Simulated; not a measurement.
**NiO2: densities and their differences**

For NiO2 at its listed geometry, this session asks how the density differs from that of free atoms, which states sit where, how the density follows a moved atom, how the functional moves the density, where an added electron goes and how expansion changes the bonding charge.

Program: an electronic-structure code. Level of theory: DFT PBEsol, scalar-relativistic, plane waves, PAW. These are calculated values, not measurements.

## 1. The starting structure

Symmetry: C2/m, No. 12, monoclinic system. The conventional cell has a = 4.875 Å, b = 2.814 Å, c = 4.802 Å, α = 90.00°, β = 109.55°, γ = 90.00°. Around Ni (site symmetry 2/m) lie 6 O at 1.92 to 1.95 Å. O (site symmetry m) is surrounded by 3 Ni at 1.92 to 1.95 Å.

Cell or atoms stand a little off a more symmetric structure (R-3m at a tolerance of 0.3 Å), so results at this geometry aren't those of that ideal crystal.

Coordinates:

```
Ni O
1.0
     2.43770   -1.40705    0.00000
     2.43770    1.40705    0.00000
    -1.60732    0.00000    4.52531
Ni O
1 2
Direct
  0.00000 0.00000 0.00000
  0.73800 0.73800 0.23100
  0.26200 0.26200 0.76900
```

The structure comes from the Crystallography Open Database.

## 2. Ground state at the listed geometry

Contents of input.yaml:

```yaml
crystal:
  lattice:
    - [2.4377, -1.40705, 0.0]
    - [2.4377, 1.40705, 0.0]
    - [-1.6073222799, 0.0, 4.5253057372]
  atoms:
    - { symbol: Ni, position: [0.0, 0.0, 0.0], spin: 2.0 }
    - { symbol: O, position: [0.738, 0.738, 0.231] }
    - { symbol: O, position: [0.262, 0.262, 0.769] }
magnetization:
  spin_polarized: true
basis:
  ecutwfc: 420
  fft_grid_basis: typed
kpoints:
  mp_grid: { grid: [12, 12, 6] }
hamiltonian:
  xc: pbesol
  pseudopotentials: { kind: paw }
scf:
  occupations: { method: gaussian, width: 0.05 }
output:
  forces: true
  stress: true
  eigenvalues: true
  bader: true
  write_density: true
  volumetric_format: npy
  populations: true
  elf: true
```

On the command line:

```sh
$ dft run input.yaml --threads 2 --pin off --max-ram 4096MiB --backend cpu --events-out ev --progress --plain --runs-dir out
```

Log, cut to the lines that bear on the results:

```text
Warning: RAYON_NUM_THREADS=2 ignored (pool sized by the plan → 2); use --threads N
[...]
Pseudopotentials: kind: paw
Pseudopotential: Ni, paw, valence charge 18, recommended cutoff 420 eV (normal), Ni.paw
Pseudopotential: O, paw, valence charge 6, recommended cutoff 420 eV (normal), O.paw
Functional definition: PBEsol
[...]
Crystal: 3 atoms, lattice volume = 31.043 Å³
Basis set: ecut = 420 eV, 613 PW (Γ), exchange–correlation on 40×40×72 points (8 copies of the dense FFT grid, shifted against one another)
Bands: 20, of which v1, the nominal top of the filled ones, is band 15 counted from 1 (14 counted from 0)
Symmetry: 4 space group operations
Space group: C2/m (ITA 12), of the structure as read, at distance tolerance 3.1e-5 Å
Magnetic group: BNS 12.58 (UNI 65), of the structure as read, at distance tolerance 3.1e-5 Å
k-points: 242 of 864
[...]
WARN: the starting moments were not kept: the SCF closed with an absolute magnetisation of 2.5e-6 μB, where they sum to 2 μB in size (1 site). That is at most 0.1 of that sum. Measured as dr2_m measures the in/out step, that magnetisation stands 2.5e-12 eV from none, at or under the [...]
--- Stress (GPa, compression-positive) ---
      -16.133527      -0.000000       2.146855
       -0.000000     -15.073421      -0.000000
        2.146855      -0.000000     -20.894235
  P = ⅓ Tr σ = -17.3671 GPa (-173.671 kbar)
--- Band table (eV; the first three rows and the last of 484) ---
  k-point 0 ↑: bands = ["-96.4059", "-56.9442", "-56.9105", "-56.8158", "-11.6871", "-9.6723", "1.5343", "2.5266", "2.6090", "5.3708", "5.4090", "6.4346", "6.5033", "6.6797", "6.8344", "9.1027", "9.2164", "14.4439", "18.0060", "22.5985"]
[...]
--- Löwdin populations: 3 sites ---
  site symbol       q [e]    m [muB]
     0     Ni     16.7825     0.0000
     1      O      6.5461    -0.0000
     2      O      6.5461    -0.0000
  spilling = 0.004175 (of n_electrons = 30.000000)
--- Bader charges: 3 sites ---
  site symbol  charge [e]  shift [e]    m [muB]
     0     Ni      1.3587     0.0128     0.0000
     1      O     -0.6793     0.0064     0.0000
     2      O     -0.6794     0.0064     0.0000
  estimated error of the sums over rays = 3.8e-4 e
```

Run time: 43 s. Hardware: 2 threads of Arm Neoverse N1, shared host; peak memory 0.5 GiB.

## 3. The fields of the base run


Density in a lattice plane of the grid's cell (edges 4.88 and 4.80 Å, at 0.000 of the third edge), which holds Ni and O.

Ten even steps from ' ' (0.01 e/Å³) to '@' (59.53 e/Å³):
```
**--..                                      ::++
..                                          ..::
                                                
            ....                                
          ......                                
                                                
                                                
                                                
                                                
                                                
                                                
                                                
                                                
                                                
                                  ......        
                                  ....          
                                                
..::..                                          
**++::                                      ..--
@@**::                                      ::**
```
Columns run along the first of these edges and rows up along the second, over one cell in 24 and 20 even steps from the bottom left corner. Atoms in the plane (fractional): Ni at (0.00, 0.00), O at (0.74, 0.23), O at (0.26, 0.77).

ELF in the same plane.

Ten even steps from ' ' (0.00) to '@' (0.88):
```
**++--::::--++****++==::................::==++**
==::..::++##%%%%%%%%**==::..        ....::--==++
::..::++%%%%######%%%%++::          ......::----
..::++%%@@##====##%%%%++::            ......::::
..--##@@%%**==++%%%%##==..                ......
..==%%@@@@%%%%%%@@%%**--                        
..++%%@@@@@@@@@@@@##==..                        
..--##%%@@@@@@%%##==..                          
  ..==**####**==::..                            
      ..::::..                      ..::::..    
                              ..::==**####**==..
..                          ..==##%%@@@@@@%%##--
..                        ..==##@@@@@@@@@@@@%%++
..                        --**%%@@%%%%%%@@@@%%==
........                ..==##%%%%++==**%%@@##--
..::::......            ::++%%%%##====##@@%%++::
::----::......          ::++%%%%######%%%%++::..
==++==--::....        ..::==**%%%%%%%%##++::..::
****++==::................::==++****++--::::--++
%%##++--::..::::::::::......::::::::::..::--++##
```
Columns run along the first of these edges and rows up along the second, over one cell in 24 and 20 even steps from the bottom left corner. Atoms in the plane (fractional): Ni at (0.00, 0.00), O at (0.74, 0.23), O at (0.26, 0.77).

Both are smooth fields of the valence electrons: close to the nuclei they are not physical.

Outside the cores ELF peaks at 0.88 beside O, off the lines to its neighbours, 0.5 Å from O; 0.84 in the shell around O, 0.6 Å from O; 0.84 on the O–Ni line, 0.7 Å from O.

The reference for the deformation density is the superposition of neutral spherical atoms (taken from a run stopped after its first cycle, not shown).

Deformation density: the crystal less neutral atoms. These are valence pseudo-densities (PAW): inside the atomic spheres they are not the true ones.

Deformation density in a lattice plane of the grid's cell (edges 2.81 and 4.80 Å, at 0.000 of the third edge), which holds Ni.

Ten even steps from '0' (-346.14 × 10⁻³ e/Å³) to '9' (375.47 × 10⁻³ e/Å³):
```
50144444444204
70145555544129
54455555554456
44555555554444
44555555554444
44555555544444
44455554444444
44444444444444
44444444444444
44444444444444
44444444444444
44444444444444
44444444555544
44444455555554
44444555555554
44444555555554
56544555555544
79214455555410
54024444444410
23664444444663
```
Columns run along the first of these edges and rows up along the second, over one cell in 14 and 20 even steps from the bottom left corner. Atoms in the plane (fractional): Ni at (0.00, 0.00).

- Ni–O (1.92 Å): Δρ is +0.06 e/Å³ at the midpoint.
- Outside the cores the largest gain is 0.19 e/Å³, at the edge of the O core regions, and the largest loss 0.05 e/Å³, 1.7 Å from a Ni nucleus.
- The rearranged charge, half the integral of |Δρ|, is about 0.21 e an atom.
- Bader charges: Ni +1.36 and O −0.68 e.

## 4. Energy-resolved densities and projections

The windows are set from the levels of the base run, in eV from its Fermi level.

Contents of input.yaml:

```yaml
crystal:
  lattice:
    - [2.4377, -1.40705, 0.0]
    - [2.4377, 1.40705, 0.0]
    - [-1.6073222799, 0.0, 4.5253057372]
  atoms:
    - { symbol: Ni, position: [0.0, 0.0, 0.0] }
    - { symbol: O, position: [0.738, 0.738, 0.231] }
    - { symbol: O, position: [0.262, 0.262, 0.769] }
magnetization:
  spin_polarized: true
basis:
  ecutwfc: 420
  fft_grid_basis: typed
kpoints:
  mp_grid: { grid: [12, 12, 6] }
hamiltonian:
  xc: pbesol
  pseudopotentials: { kind: paw }
scf:
  occupations: { method: gaussian, width: 0.05 }
  n_extra_bands: 8
output:
  forces: true
  stress: false
  eigenvalues: true
  bader: false
  write_density: false
  volumetric_format: npy
  populations: true
  band_densities:
    - { e_range: [-0.94, -0.33] }
    - { e_range: [0.33, 0.94] }
    - { e_range: [-6.63, -4.52] }
    - { e_range: [-4.52, -2.43] }
    - { e_range: [0.31, 1.69] }
    - { e_range: [-6.64, -0.31] }
    - { e_range: [-19.34, -17.23] }
  dos:
    e_range: [-30, 8]
    de: 0.02
    method: { smearing: { sigma: 0.03, scheme: gaussian } }
    projected: { site_lists: { Ni: [Ni], O: [O] } }
checkpoint:
  read: start.run
  write: ck
  compress: false
  write_wavefunctions: false
  write_every: 100000
```

On the command line:

```sh
$ dft run input.yaml --threads 2 --pin off --max-ram 4096MiB --backend cpu --events-out ev --progress --plain --runs-dir out
```

Log, cut to the lines that bear on the results:

```text
Warning: checkpoint.read: spin seed differs: saved f585175c40f3…, current 59bcb7bcf371…; the loaded state replaces the seed-built initial guess (but the starting_ns of a DFT+U solve that opens without the state's occupation matrices), so the run may converge into the producing seed's [...]
Warning: RAYON_NUM_THREADS=2 ignored (pool sized by the plan → 2); use --threads N
scf.n_extra_bands = 8 over 15 filled bands (N_el = 30.0): the run solves 23 bands
[...]
[... 2 set-up lines as earlier in the session ...]
[...]
  window                                       electrons  max residual (eV)  cut levels
  e_range: [-0.94, -0.33]            0.851852 + 0.851852             4.3e-6           0
  e_range: [0.33, 0.94]              0.563657 + 0.563657             2.0e-4           0
  e_range: [-6.63, -4.52]            2.678241 + 2.678241             4.7e-6           0
  e_range: [-4.52, -2.43]            2.517361 + 2.517361             4.2e-6           0
  e_range: [0.31, 1.69]              2.000000 + 2.000000             4.8e-4           0
  e_range: [-6.64, -0.31]            9.000000 + 9.000000             4.7e-6           0
  e_range: [-19.34, -17.23]          2.000000 + 2.000000             2.1e-6           0
```

It took 55 s on 2 threads of Arm Neoverse N1, shared host; peak memory 0.6 GiB.

```
window (eV from the valence-band maximum)                                        what it holds  states a cell (as electrons)         main Löwdin character
                        −19.0 to −16.9 eV  a separate group of bands (semicore or deep states)                          4.00                   O 2s (90 %)
                           −6.3 to 0.0 eV                         the whole upper valence band                         18.00  O 2p (50 %) and Ni 3d (45 %)
                          −6.3 to −4.2 eV            the lower third of the upper valence band                          5.36  O 2p (60 %) and Ni 3d (35 %)
                          −4.2 to −2.1 eV           the middle third of the upper valence band                          5.04  O 2p (55 %) and Ni 3d (40 %)
                           −0.6 to 0.0 eV                          the top of the valence band                          1.70  O 2p (50 %) and Ni 3d (50 %)
                          +0.7 to +2.0 eV                            a separate group of bands                          4.00  O 2p (55 %) and Ni 3d (40 %)
                          +0.7 to +1.3 eV                    the bottom of the conduction band                          1.13  O 2p (50 %) and Ni 3d (45 %)
```

Density of the top of the valence band, scaled to one electron a cell, in a lattice plane of the grid's cell (edges 2.81 and 4.80 Å, at 0.000 of the third edge), which holds Ni.

Values in 1/Å³, 12 rows by 8 columns:
```
0.62 0.05 0.02 0.01 0.01 0.01 0.04 0.32
0.05 0.01 0.02 0.02 0.02 0.01 0.02 0.07
0.01 0.01 0.03 0.04 0.03 0.01 0.00 0.01
0.00 0.01 0.03 0.04 0.02 0.00 0.00 0.00
0.00 0.01 0.01 0.01 0.01 0.00 0.00 0.00
0.00 0.00 0.00 0.00 0.00 0.00 0.00 0.00
0.00 0.00 0.00 0.00 0.01 0.01 0.01 0.01
0.00 0.00 0.00 0.00 0.02 0.04 0.03 0.01
0.01 0.01 0.00 0.01 0.03 0.04 0.03 0.01
0.05 0.07 0.02 0.01 0.02 0.02 0.02 0.01
0.62 0.32 0.04 0.01 0.01 0.01 0.02 0.05
2.04 0.67 0.08 0.01 0.00 0.01 0.08 0.67
```
Columns run along the first of these edges and rows up along the second, over one cell in 8 and 12 even steps from the bottom left corner. Atoms in the plane (fractional): Ni at (0.00, 0.00).

Projected on a minimal set of atomic orbitals (Löwdin), they are O 2p (50 %) and Ni 3d (50 %). In space (atomic cells sized by Bader volumes) the density divides as Ni about 50 % and O about 50 %. The states are tightly held on the atoms.

(Continued in part 2 of 3.)
